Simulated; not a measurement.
**C3H11NO3Ti: single points with varied inputs**

How do the results and run time of C3H11NO3Ti respond when the settings are drawn wide?

Computed with an electronic-structure code, Gaussian basis. Level: the settings change from run to run.

### 1 The geometry

An earlier PBE0-D4 in a triple-zeta def2 set relaxation fixed the geometry.

SMILES `C[O][Ti]([NH2])([O]C)[O]C`, 19 atoms, charge 0, spin multiplicity 1.

Atoms are counted from 1 here; the program's logs count them from 0.

Bond lengths: C1–O2 1.389 Å, C1–H9 1.096 Å, C1–H10 1.097 Å, C1–H11 1.096 Å, O2–Ti3 1.790 Å, Ti3–N4 1.891 Å, Ti3–O5 1.792 Å, Ti3–O7 1.790 Å, N4–H12 1.010 Å, N4–H13 1.010 Å, O5–C6 1.391 Å, C6–H14 1.096 Å, C6–H15 1.096 Å, C6–H16 1.096 Å, O7–C8 1.389 Å, C8–H17 1.097 Å, C8–H18 1.096 Å, C8–H19 1.096 Å. Angles: O2–C1–H9 110.0°, O2–C1–H10 111.2°, O2–C1–H11 110.7°, H9–C1–H10 108.3°, H9–C1–H11 108.1°, H10–C1–H11 108.4°, C1–O2–Ti3 147.9°, O2–Ti3–N4 108.9°, O2–Ti3–O5 107.4°, O2–Ti3–O7 114.7°, N4–Ti3–O5 109.6°, N4–Ti3–O7 108.9°, O5–Ti3–O7 107.3°, Ti3–N4–H12 124.5°, Ti3–N4–H13 124.5°, H12–N4–H13 110.2°, Ti3–O5–C6 144.6°, O5–C6–H14 110.3° and more.

### 2 r2SCAN50/def2-TZVPD

Options: density fitting with def2-universal-jkfit, high accuracy.

in.yaml

```yaml
crystal:
  periodic: [false, false, false]
  atoms:
    - {symbol: C, position_ang: [-1.427780, -1.534405, 2.112549]}
    - {symbol: O, position_ang: [-1.411892, -0.912327, 0.871014]}
    - {symbol: Ti, position_ang: [-0.497996, 0.047083, -0.332138]}
    - {symbol: N, position_ang: [-1.665885, 1.305434, -1.124745]}
    - {symbol: O, position_ang: [0.805669, 0.905906, 0.547651]}
    - {symbol: C, position_ang: [1.310926, 2.156063, 0.887229]}
    - {symbol: O, position_ang: [0.276983, -0.917666, -1.625188]}
    - {symbol: C, position_ang: [1.423837, -1.539800, -2.100824]}
    - {symbol: H, position_ang: [-2.396322, -1.375131, 2.599268]}
    - {symbol: H, position_ang: [-0.643383, -1.134807, 2.766588]}
    - {symbol: H, position_ang: [-1.273431, -2.614132, 2.006068]}
    - {symbol: H, position_ang: [-1.600298, 1.624176, -2.080704]}
    - {symbol: H, position_ang: [-2.528270, 1.626625, -0.708929]}
    - {symbol: H, position_ang: [2.332997, 2.268076, 0.508066]}
    - {symbol: H, position_ang: [0.694487, 2.959643, 0.467767]}
    - {symbol: H, position_ang: [1.337975, 2.271351, 1.976691]}
    - {symbol: H, position_ang: [2.322278, -1.141197, -1.614326]}
    - {symbol: H, position_ang: [1.516778, -1.379564, -3.180644]}
    - {symbol: H, position_ang: [1.381526, -2.619628, -1.918892]}
basis:
  gaussian: {orbitals: def2-TZVPD, fitting: {mean_field: def2-universal-jkfit}}
hamiltonian: {xc: {name: r2SCAN50}}
accuracy: high
output: {forces: true}
```

Launch:

```bash
> dft run in.yaml --threads 4 --pin off --events-out ev --progress --plain --max-ram 66560MiB --backend cuda --devices 0, --max-vram 37GiB
```

Log, shortened:

```text
Functional definition: r2SCAN50
  name "r2SCAN50"
  cite "Bursch, Neugebauer, Ehlert & Grimme, J. Chem. Phys. 156, 134105 (2022) doi:10.1063/5.0086040"
  cite "Furness, Kaplan, Ning, Perdew & Sun, J. Phys. Chem. Lett. 11, 8208 (2020) doi:10.1021/acs.jpclett.0c02405"
  cite "Furness, Kaplan, Ning, Perdew & Sun, J. Phys. Chem. Lett. 11, 9248 (2020) doi:10.1021/acs.jpclett.0c03077"
  parent r2scan
[...]
995 factors; integrals over basis functions are off by at most 8.7e-1 eV
[...]
mean field -34034.53303960 eV, -1250.7460197701 hartree, gradient 6.2e-8 eV, S^2 0.000000; 0 other end points of the search recorded, 0 dependent functions left out
[...]
reference -34034.53304121 eV, -1250.7460198295 hartree; 41, 41 occupied and 374, 374 virtual orbitals, 995 factors
Total energy: -34034.53304121 eV, -1250.7460198295 hartree
Atom 0 at    -1.427780    -1.534405     2.112549 Å, force    -0.012102     0.018335    -0.025553 eV/Å
Atom 1 at    -1.411892    -0.912327     0.871014 Å, force     0.222613     0.027688     0.086489 eV/Å
Atom 2 at    -0.497996     0.047083    -0.332138 Å, force     0.100755    -0.011293     0.068234 eV/Å
Atom 3 at    -1.665885     1.305434    -1.124745 Å, force    -0.126941     0.018044    -0.085561 eV/Å
Atom 4 at     0.805669     0.905906     0.547651 Å, force    -0.165570     0.194830    -0.112142 eV/Å
Atom 5 at     1.310926     2.156063     0.887229 Å, force    -0.001877    -0.038750    -0.001319 eV/Å
Atom 6 at     0.276983    -0.917666    -1.625188 Å, force     0.161735     0.030584     0.174956 eV/Å
Atom 7 at     1.423837    -1.539800    -2.100824 Å, force    -0.027612     0.017960    -0.001024 eV/Å
Atom 8 at    -2.396322    -1.375131     2.599268 Å, force     0.301211    -0.039635    -0.170265 eV/Å
Atom 9 at    -0.643383    -1.134807     2.766588 Å, force    -0.241304    -0.114814    -0.220401 eV/Å
Atom 10 at    -1.273431    -2.614132     2.006068 Å, force    -0.046341     0.346034     0.009284 eV/Å
Atom 11 at    -1.600298     1.624176    -2.080704 Å, force    -0.026502    -0.135488     0.410274 eV/Å
Atom 12 at    -2.528270     1.626625    -0.708929 Å, force     0.370892    -0.136564    -0.177116 eV/Å
Atom 13 at     2.332997     2.268076     0.508066 Å, force    -0.325741    -0.052053     0.109965 eV/Å
Atom 14 at     0.694487     2.959643     0.467767 Å, force     0.183414    -0.262394     0.125008 eV/Å
Atom 15 at     1.337975     2.271351     1.976691 Å, force    -0.018841    -0.053055    -0.343276 eV/Å
Atom 16 at     2.322278    -1.141197    -1.614326 Å, force    -0.294309    -0.114215    -0.143496 eV/Å
Atom 17 at     1.516778    -1.379564    -3.180644 Å, force    -0.045390    -0.040366     0.342707 eV/Å
Atom 18 at     1.381526    -2.619628    -1.918892 Å, force    -0.008092     0.345154    -0.046765 eV/Å
Dipole moment:     0.103076     0.133876     0.069327 e Å
```

Run time: 6 s. Hardware: 1 × H100 (card shared with other runs) with 4 threads of AMD EPYC 7R13, shared host; peak host memory 1.1 GiB.

Largest force 0.433 eV/Å, dipole 0.88 D.

### 3 SPW92/def2-TZVPP

Options: a point charge of 2.00 e beside it.

in.yaml: that of step 2 with these lines changed.

```diff
@@ -23,5 +23,3 @@
 basis:
-  gaussian: {orbitals: def2-TZVPD, fitting: {mean_field: def2-universal-jkfit}}
-hamiltonian: {xc: {name: r2SCAN50}}
-accuracy: high
-output: {forces: true}
+  gaussian: {orbitals: def2-TZVPP, point_charges: [{charge: 2.00, position_ang: [6.541, 0.429, 0.948]}]}
+hamiltonian: {xc: {name: SPW92}}
```

Launched as before.

Log:

```text
Functional definition: SPW92
  name "SPW92"
  cite "Dirac, Proc. Camb. Phil. Soc. 26, 376 (1930) doi:10.1017/S0305004100016108"
  cite "Slater, Phys. Rev. 81, 385 (1951) doi:10.1103/PhysRev.81.385"
  cite "Perdew & Wang, Phys. Rev. B 45, 13244 (1992) doi:10.1103/PhysRevB.45.13244"
  exchange = slater_x
  correlation = pw_c
2229 factors; their error is unknown
mean field evaluation 1: about -33871.8443 eV, gradient 1.3e2 eV
mean field evaluation 2: about -33470.8161 eV, gradient 5.3e2 eV
mean field evaluation 4: about -33886.2198 eV, gradient 1.1e2 eV
mean field evaluation 8: about -33904.6839 eV, gradient 2.1e0 eV
mean field evaluation 16: about -33904.6581 eV, gradient 5.0e-2 eV
mean field -33904.65810227 eV, -1245.9732038559 hartree, gradient 5.7e-5 eV, S^2 0.000000; 0 other end points of the search recorded, 0 dependent functions left out
reference -33904.65816199 eV, -1245.9732060505 hartree; 41, 41 occupied and 394, 394 virtual orbitals, 2229 factors
Total energy: -33904.65816199 eV, -1245.9732060505 hartree
```

Wall time 3.7 s (1 × H100 (card shared with other runs) with 4 threads of AMD EPYC 7R13, shared host).

### 4 PBE-QIDH/def2-mTZVPP

in.yaml: that of step 3 with these lines changed.

```diff
@@ -23,3 +23,4 @@
 basis:
-  gaussian: {orbitals: def2-TZVPP, point_charges: [{charge: 2.00, position_ang: [6.541, 0.429, 0.948]}]}
-hamiltonian: {xc: {name: SPW92}}
+  gaussian: {orbitals: def2-mTZVPP}
+hamiltonian: {xc: {name: PBE-QIDH}}
+output: {forces: true}
```

Launch:

```bash
> dft run in.yaml --threads 4 --pin off --events-out ev --progress --plain --max-ram 66560MiB --backend cpu
```

Log, shortened:

```text
Functional definition: PBE-QIDH
  name "PBE-QIDH"
  cite "Brémond, Sancho-García, Pérez-Jiménez & Adamo, J. Chem. Phys. 141, 031101 (2014) doi:10.1063/1.4890314"
  cite "Perdew, Burke & Ernzerhof, Phys. Rev. Lett. 77, 3865 (1996) doi:10.1103/PhysRevLett.77.3865"
[...]
2260 factors; integrals over basis functions are off by at most 1.2e-3 eV
[...]
mean field -34002.98408336 eV, -1249.5866170132 hartree, gradient 4.2e-6 eV, S^2 0.000000; 0 other end points of the search recorded, 0 dependent functions left out
12 core orbitals not correlated: weight in the atoms' cores, before any rotation towards them, 1.000 or more for the frozen orbitals, at most 0.000 for the correlated occupied ones
reference -34002.98409846 eV, -1249.5866175680 hartree; 29, 29 occupied and 200, 200 virtual orbitals, 2260 factors
second order -50.80323409 eV of doubles, -0.00000000 eV of singles
[...]
Atom 9 at    -0.643383    -1.134807     2.766588 Å, force    -0.125064    -0.046964    -0.138937 eV/Å
Atom 10 at    -1.273431    -2.614132     2.006068 Å, force    -0.026850     0.191593    -0.013920 eV/Å
Atom 11 at    -1.600298     1.624176    -2.080704 Å, force    -0.023094    -0.037678     0.127205 eV/Å
Atom 12 at    -2.528270     1.626625    -0.708929 Å, force     0.109620    -0.038050    -0.068840 eV/Å
Atom 13 at     2.332997     2.268076     0.508066 Å, force    -0.176957    -0.047808     0.054038 eV/Å
Atom 14 at     0.694487     2.959643     0.467767 Å, force     0.082352    -0.163470     0.056315 eV/Å
Atom 15 at     1.337975     2.271351     1.976691 Å, force    -0.015623    -0.048353    -0.184394 eV/Å
Atom 16 at     2.322278    -1.141197    -1.614326 Å, force    -0.175555    -0.046470    -0.065626 eV/Å
Atom 17 at     1.516778    -1.379564    -3.180644 Å, force    -0.040282    -0.014081     0.183959 eV/Å
Atom 18 at     1.381526    -2.619628    -1.918892 Å, force    -0.022504     0.190642    -0.020202 eV/Å
Dipole moment:     0.132031     0.133862     0.088891 e Å
```

It took 22 s on 4 threads of AMD EPYC 7R13, shared host; peak memory 1 GiB.

Largest force 0.339 eV/Å, dipole 1.00 D.

### 5 B97/x2c-TZVPPall

Set apart from the defaults: atoms shaken by 0.03 Å, density fitting with def2-universal-jkfit.

in.yaml

```yaml
crystal:
  periodic: [false, false, false]
  atoms:
    - {symbol: C, position_ang: [-1.383635, -1.489469, 2.138857]}
    - {symbol: O, position_ang: [-1.391255, -0.894319, 0.872763]}
    - {symbol: Ti, position_ang: [-0.538320, 0.082761, -0.367501]}
    - {symbol: N, position_ang: [-1.630686, 1.332440, -1.076309]}
    - {symbol: O, position_ang: [0.856910, 0.919186, 0.533211]}
    - {symbol: C, position_ang: [1.313981, 2.193373, 0.892706]}
    - {symbol: O, position_ang: [0.309433, -0.885679, -1.621882]}
    - {symbol: C, position_ang: [1.424361, -1.564345, -2.055266]}
    - {symbol: H, position_ang: [-2.378669, -1.360828, 2.543442]}
    - {symbol: H, position_ang: [-0.592434, -1.181633, 2.812244]}
    - {symbol: H, position_ang: [-1.291012, -2.590754, 1.994925]}
    - {symbol: H, position_ang: [-1.569875, 1.619288, -2.094183]}
    - {symbol: H, position_ang: [-2.470916, 1.664553, -0.705507]}
    - {symbol: H, position_ang: [2.310683, 2.193237, 0.496394]}
    - {symbol: H, position_ang: [0.710939, 2.936133, 0.463926]}
    - {symbol: H, position_ang: [1.317152, 2.325265, 1.993219]}
    - {symbol: H, position_ang: [2.294042, -1.134963, -1.649920]}
    - {symbol: H, position_ang: [1.518875, -1.367861, -3.143589]}
    - {symbol: H, position_ang: [1.370134, -2.597423, -1.899739]}
basis:
  gaussian: {orbitals: x2c-TZVPPall, fitting: {mean_field: def2-universal-jkfit}}
hamiltonian: {xc: {name: B97}}
output: {forces: true}
```

Launch:

```bash
> dft run in.yaml --threads 4 --pin off --events-out ev --progress --plain --max-ram 66560MiB --backend cuda --devices 0, --max-vram 37GiB
```

Log, shortened:

```text
Functional definition: B97
  name "B97"
  cite "Becke, J. Chem. Phys. 107, 8554 (1997) doi:10.1063/1.475007"
[...]
      + integral(e_c_pw_opposite_spin*poly(b97_u_opposite, cos0, cos1, cos2))
995 factors; integrals over basis functions are off by at most 9.6e-1 eV
[...]
mean field -34164.44794020 eV, -1255.5203043079 hartree, gradient 3.6e-5 eV, S^2 0.000000; 0 other end points of the search recorded, 0 dependent functions left out
[...]
reference -34164.44798054 eV, -1255.5203057903 hartree; 41, 41 occupied and 394, 394 virtual orbitals, 995 factors
Total energy: -34164.44798054 eV, -1255.5203057903 hartree
Relativity: scalar
Atom 0 at    -1.383635    -1.489469     2.138857 Å, force    -0.607126    -1.543454    -0.996243 eV/Å
Atom 1 at    -1.391255    -0.894319     0.872763 Å, force     0.200826     0.286934     0.150048 eV/Å
[...]
Atom 9 at    -0.592434    -1.181633     2.812244 Å, force     0.179842     0.502136     0.061813 eV/Å
Atom 10 at    -1.291012    -2.590754     1.994925 Å, force     0.163439     0.400789     0.171386 eV/Å
Atom 11 at    -1.569875     1.619288    -2.094183 Å, force    -0.087143    -0.407110     1.678820 eV/Å
Atom 12 at    -2.470916     1.664553    -0.705507 Å, force    -1.535581     0.639712     0.687399 eV/Å
Atom 13 at     2.310683     2.193237     0.496394 Å, force     0.870132     0.845302     0.039322 eV/Å
Atom 14 at     0.710939     2.936133     0.463926 Å, force    -0.804181     1.373555    -0.716524 eV/Å
Atom 15 at     1.317152     2.325265     1.993219 Å, force     0.116344    -0.082990    -0.343915 eV/Å
Atom 16 at     2.294042    -1.134963    -1.649920 Å, force     1.429377     0.348818     0.975036 eV/Å
Atom 17 at     1.518875    -1.367861    -3.143589 Å, force    -0.005566    -0.402331     0.150366 eV/Å
Atom 18 at     1.370134    -2.597423    -1.899739 Å, force    -0.092604    -1.722715     0.424327 eV/Å
Dipole moment:    -0.085142     0.150258    -0.028337 e Å
```

Wall time 5.5 s (1 × H100 (card shared with other runs) with 4 threads of AMD EPYC 7R13, shared host); peak host memory 0.97 GiB.

Largest force 3.743 eV/Å, dipole 0.84 D.

### 6 revPBE/def2-SVPD

Options: atoms shaken by 0.03 Å, D3(BJ) dispersion.

in.yaml

```yaml
crystal:
  periodic: [false, false, false]
  atoms:
    - {symbol: C, position_ang: [-1.447304, -1.537874, 2.113829]}
    - {symbol: O, position_ang: [-1.408540, -0.930380, 0.830635]}
    - {symbol: Ti, position_ang: [-0.473902, 0.083872, -0.346720]}
    - {symbol: N, position_ang: [-1.705562, 1.249784, -1.147514]}
    - {symbol: O, position_ang: [0.871180, 0.876692, 0.516665]}
    - {symbol: C, position_ang: [1.334700, 2.173660, 0.858025]}
    - {symbol: O, position_ang: [0.244578, -0.901449, -1.580858]}
    - {symbol: C, position_ang: [1.429271, -1.547435, -2.072522]}
    - {symbol: H, position_ang: [-2.392540, -1.318177, 2.574510]}
    - {symbol: H, position_ang: [-0.620784, -1.138751, 2.700332]}
    - {symbol: H, position_ang: [-1.307908, -2.607700, 2.011409]}
    - {symbol: H, position_ang: [-1.644253, 1.583618, -2.053000]}
    - {symbol: H, position_ang: [-2.543760, 1.649293, -0.712843]}
    - {symbol: H, position_ang: [2.338080, 2.228385, 0.503734]}
    - {symbol: H, position_ang: [0.676969, 2.957107, 0.448660]}
    - {symbol: H, position_ang: [1.348039, 2.287581, 2.010838]}
    - {symbol: H, position_ang: [2.307199, -1.199036, -1.649784]}
    - {symbol: H, position_ang: [1.509177, -1.366485, -3.196250]}
    - {symbol: H, position_ang: [1.399973, -2.585456, -1.892901]}
basis:
  gaussian: {orbitals: def2-SVPD}
hamiltonian: {xc: {name: revPBE}, dispersion: d3bj}
output: {forces: true}
```

The command is unchanged.

Log:

```text
Functional definition: revPBE
  name "revPBE"
  cite "Zhang & Yang, Phys. Rev. Lett. 80, 890 (1998) doi:10.1103/PhysRevLett.80.890"
  cite "Perdew, Burke & Ernzerhof, Phys. Rev. Lett. 77, 3865 (1996) doi:10.1103/PhysRevLett.77.3865"
  parameter kappa = 1.245
  parameter beta = 0.06672455060314922
  exchange = pbe_x(kappa = kappa, mu = beta*pi^2/3)
  correlation = pbe_c(beta = beta)
2317 factors; their error is unknown
mean field evaluation 1: about -33996.4031 eV, gradient 1.2e2 eV
mean field evaluation 2: about -33550.9983 eV, gradient 4.8e2 eV
mean field evaluation 4: about -34008.1565 eV, gradient 9.8e1 eV
mean field evaluation 8: about -34025.1181 eV, gradient 2.5e0 eV
mean field evaluation 16: about -34025.0318 eV, gradient 2.2e-2 eV
mean field -34025.03177197 eV, -1250.3968546252 hartree, gradient 6.2e-5 eV, S^2 0.000000; 0 other end points of the search recorded, 0 dependent functions left out
the calculation of the forces begins
reference -34025.03186263 eV, -1250.3968579568 hartree; 41, 41 occupied and 230, 230 virtual orbitals, 2317 factors
Total energy: -34025.96042547 eV, -1250.4309820117 hartree
Atom 0 at    -1.447304    -1.537874     2.113829 Å, force     0.769226     0.676311    -1.390686 eV/Å
Atom 1 at    -1.408540    -0.930380     0.830635 Å, force    -0.227575    -0.161771     0.326791 eV/Å
Atom 2 at    -0.473902     0.083872    -0.346720 Å, force    -1.226526    -0.336373     1.402318 eV/Å
Atom 3 at    -1.705562     1.249784    -1.147514 Å, force    -0.801866     0.032223     2.212562 eV/Å
Atom 4 at     0.871180     0.876692     0.516665 Å, force     0.471931     0.841242     0.592476 eV/Å
Atom 5 at     1.334700     2.173660     0.858025 Å, force    -1.120344    -0.778635     1.891792 eV/Å
Atom 6 at     0.244578    -0.901449    -1.580858 Å, force     1.866102    -1.572976    -1.893554 eV/Å
Atom 7 at     1.429271    -1.547435    -2.072522 Å, force    -2.611252     1.229965    -2.354345 eV/Å
Atom 8 at    -2.392540    -1.318177     2.574510 Å, force    -1.015829     0.170541     0.648858 eV/Å
Atom 9 at    -0.620784    -1.138751     2.700332 Å, force     0.416364     0.212152     0.663065 eV/Å
Atom 10 at    -1.307908    -2.607700     2.011409 Å, force    -0.009158    -0.926857    -0.008832 eV/Å
Atom 11 at    -1.644253     1.583618    -2.053000 Å, force     0.237371     0.935395    -2.781729 eV/Å
Atom 12 at    -2.543760     1.649293    -0.712843 Å, force     0.079945    -0.151751     0.093471 eV/Å
Atom 13 at     2.338080     2.228385     0.503734 Å, force     1.436280     0.569682    -0.508357 eV/Å
Atom 14 at     0.676969     2.957107     0.448660 Å, force     0.003279     0.211068    -0.207063 eV/Å
Atom 15 at     1.348039     2.287581     2.010838 Å, force    -0.000905    -0.094024    -1.203560 eV/Å
Atom 16 at     2.307199    -1.199036    -1.649784 Å, force     2.251837     1.376234     1.427290 eV/Å
Atom 17 at     1.509177    -1.366485    -3.196250 Å, force    -0.156143    -0.203129     0.814489 eV/Å
Atom 18 at     1.399973    -2.585456    -1.892901 Å, force    -0.362734    -2.029296     0.275013 eV/Å
Dipole moment:     0.220848     0.158859     0.034013 e Å
```

Run time: 3.2 s. Hardware: 1 × H100 (card shared with other runs) with 4 threads of AMD EPYC 7R13, shared host.

Largest force 3.725 eV/Å, dipole 1.32 D.

### 7 SPW92/cc-pVDZ

This run has multiplicity 3, high accuracy.

in.yaml

```yaml
crystal:
  periodic: [false, false, false]
  atoms:
    - {symbol: C, position_ang: [-1.427780, -1.534405, 2.112549]}
    - {symbol: O, position_ang: [-1.411892, -0.912327, 0.871014]}
    - {symbol: Ti, position_ang: [-0.497996, 0.047083, -0.332138]}
    - {symbol: N, position_ang: [-1.665885, 1.305434, -1.124745]}
    - {symbol: O, position_ang: [0.805669, 0.905906, 0.547651]}
    - {symbol: C, position_ang: [1.310926, 2.156063, 0.887229]}
    - {symbol: O, position_ang: [0.276983, -0.917666, -1.625188]}
    - {symbol: C, position_ang: [1.423837, -1.539800, -2.100824]}
    - {symbol: H, position_ang: [-2.396322, -1.375131, 2.599268]}
    - {symbol: H, position_ang: [-0.643383, -1.134807, 2.766588]}
    - {symbol: H, position_ang: [-1.273431, -2.614132, 2.006068]}
    - {symbol: H, position_ang: [-1.600298, 1.624176, -2.080704]}
    - {symbol: H, position_ang: [-2.528270, 1.626625, -0.708929]}
    - {symbol: H, position_ang: [2.332997, 2.268076, 0.508066]}
    - {symbol: H, position_ang: [0.694487, 2.959643, 0.467767]}
    - {symbol: H, position_ang: [1.337975, 2.271351, 1.976691]}
    - {symbol: H, position_ang: [2.322278, -1.141197, -1.614326]}
    - {symbol: H, position_ang: [1.516778, -1.379564, -3.180644]}
    - {symbol: H, position_ang: [1.381526, -2.619628, -1.918892]}
basis:
  gaussian: {orbitals: cc-pVDZ}
magnetization: {spin_polarized: true, initial_magnetization: 2}
hamiltonian: {xc: {name: SPW92}}
accuracy: high
output: {forces: true}
```

Launch:

```bash
> dft run in.yaml --threads 4 --pin off --events-out ev --progress --plain --max-ram 66560MiB --backend cpu
```

Log, shortened:

```text
Functional definition: SPW92
  name "SPW92"
  cite "Dirac, Proc. Camb. Phil. Soc. 26, 376 (1930) doi:10.1017/S0305004100016108"
  cite "Slater, Phys. Rev. 81, 385 (1951) doi:10.1103/PhysRev.81.385"
  cite "Perdew & Wang, Phys. Rev. B 45, 13244 (1992) doi:10.1103/PhysRevB.45.13244"
[...]
4857 factors; integrals over basis functions are off by at most 3.0e-8 eV
[...]
mean field -33895.76968674 eV, -1245.6465606098 hartree, gradient 2.3e-8 eV, S^2 2.002070; 10 other end points of the search recorded, 0 dependent functions left out
[...]
reference -33895.76969512 eV, -1245.6465609178 hartree; 42, 40 occupied and 154, 156 virtual orbitals, 4857 factors
Total energy: -33895.76969512 eV, -1245.6465609178 hartree
Atom 0 at    -1.427780    -1.534405     2.112549 Å, force    -0.129636     0.223954    -1.180911 eV/Å
[...]
Atom 9 at    -0.643383    -1.134807     2.766588 Å, force     0.543927     0.277460     0.486284 eV/Å
Atom 10 at    -1.273431    -2.614132     2.006068 Å, force     0.163897    -0.672322     0.009619 eV/Å
Atom 11 at    -1.600298     1.624176    -2.080704 Å, force    -0.034003     0.648030    -1.410077 eV/Å
Atom 12 at    -2.528270     1.626625    -0.708929 Å, force    -0.869292     0.537334     0.271257 eV/Å
Atom 13 at     2.332997     2.268076     0.508066 Å, force     0.712535     0.170243    -0.213503 eV/Å
Atom 14 at     0.694487     2.959643     0.467767 Å, force    -0.397847     0.494385    -0.184553 eV/Å
Atom 15 at     1.337975     2.271351     1.976691 Å, force     0.014266     0.191329     0.718477 eV/Å
Atom 16 at     2.322278    -1.141197    -1.614326 Å, force     0.679626     0.293141     0.297895 eV/Å
Atom 17 at     1.516778    -1.379564    -3.180644 Å, force     0.073674     0.037349    -0.718748 eV/Å
Atom 18 at     1.381526    -2.619628    -1.918892 Å, force    -0.049903    -0.744213     0.006176 eV/Å
Dipole moment:    -0.019084     0.204379     0.124623 e Å
```

It took 54 s on 4 threads of AMD EPYC 7R13, shared host; peak memory 1.5 GiB.

Largest force 2.282 eV/Å, dipole 1.15 D, ⟨S²⟩ 2.002.

[end of part 1 of 2]
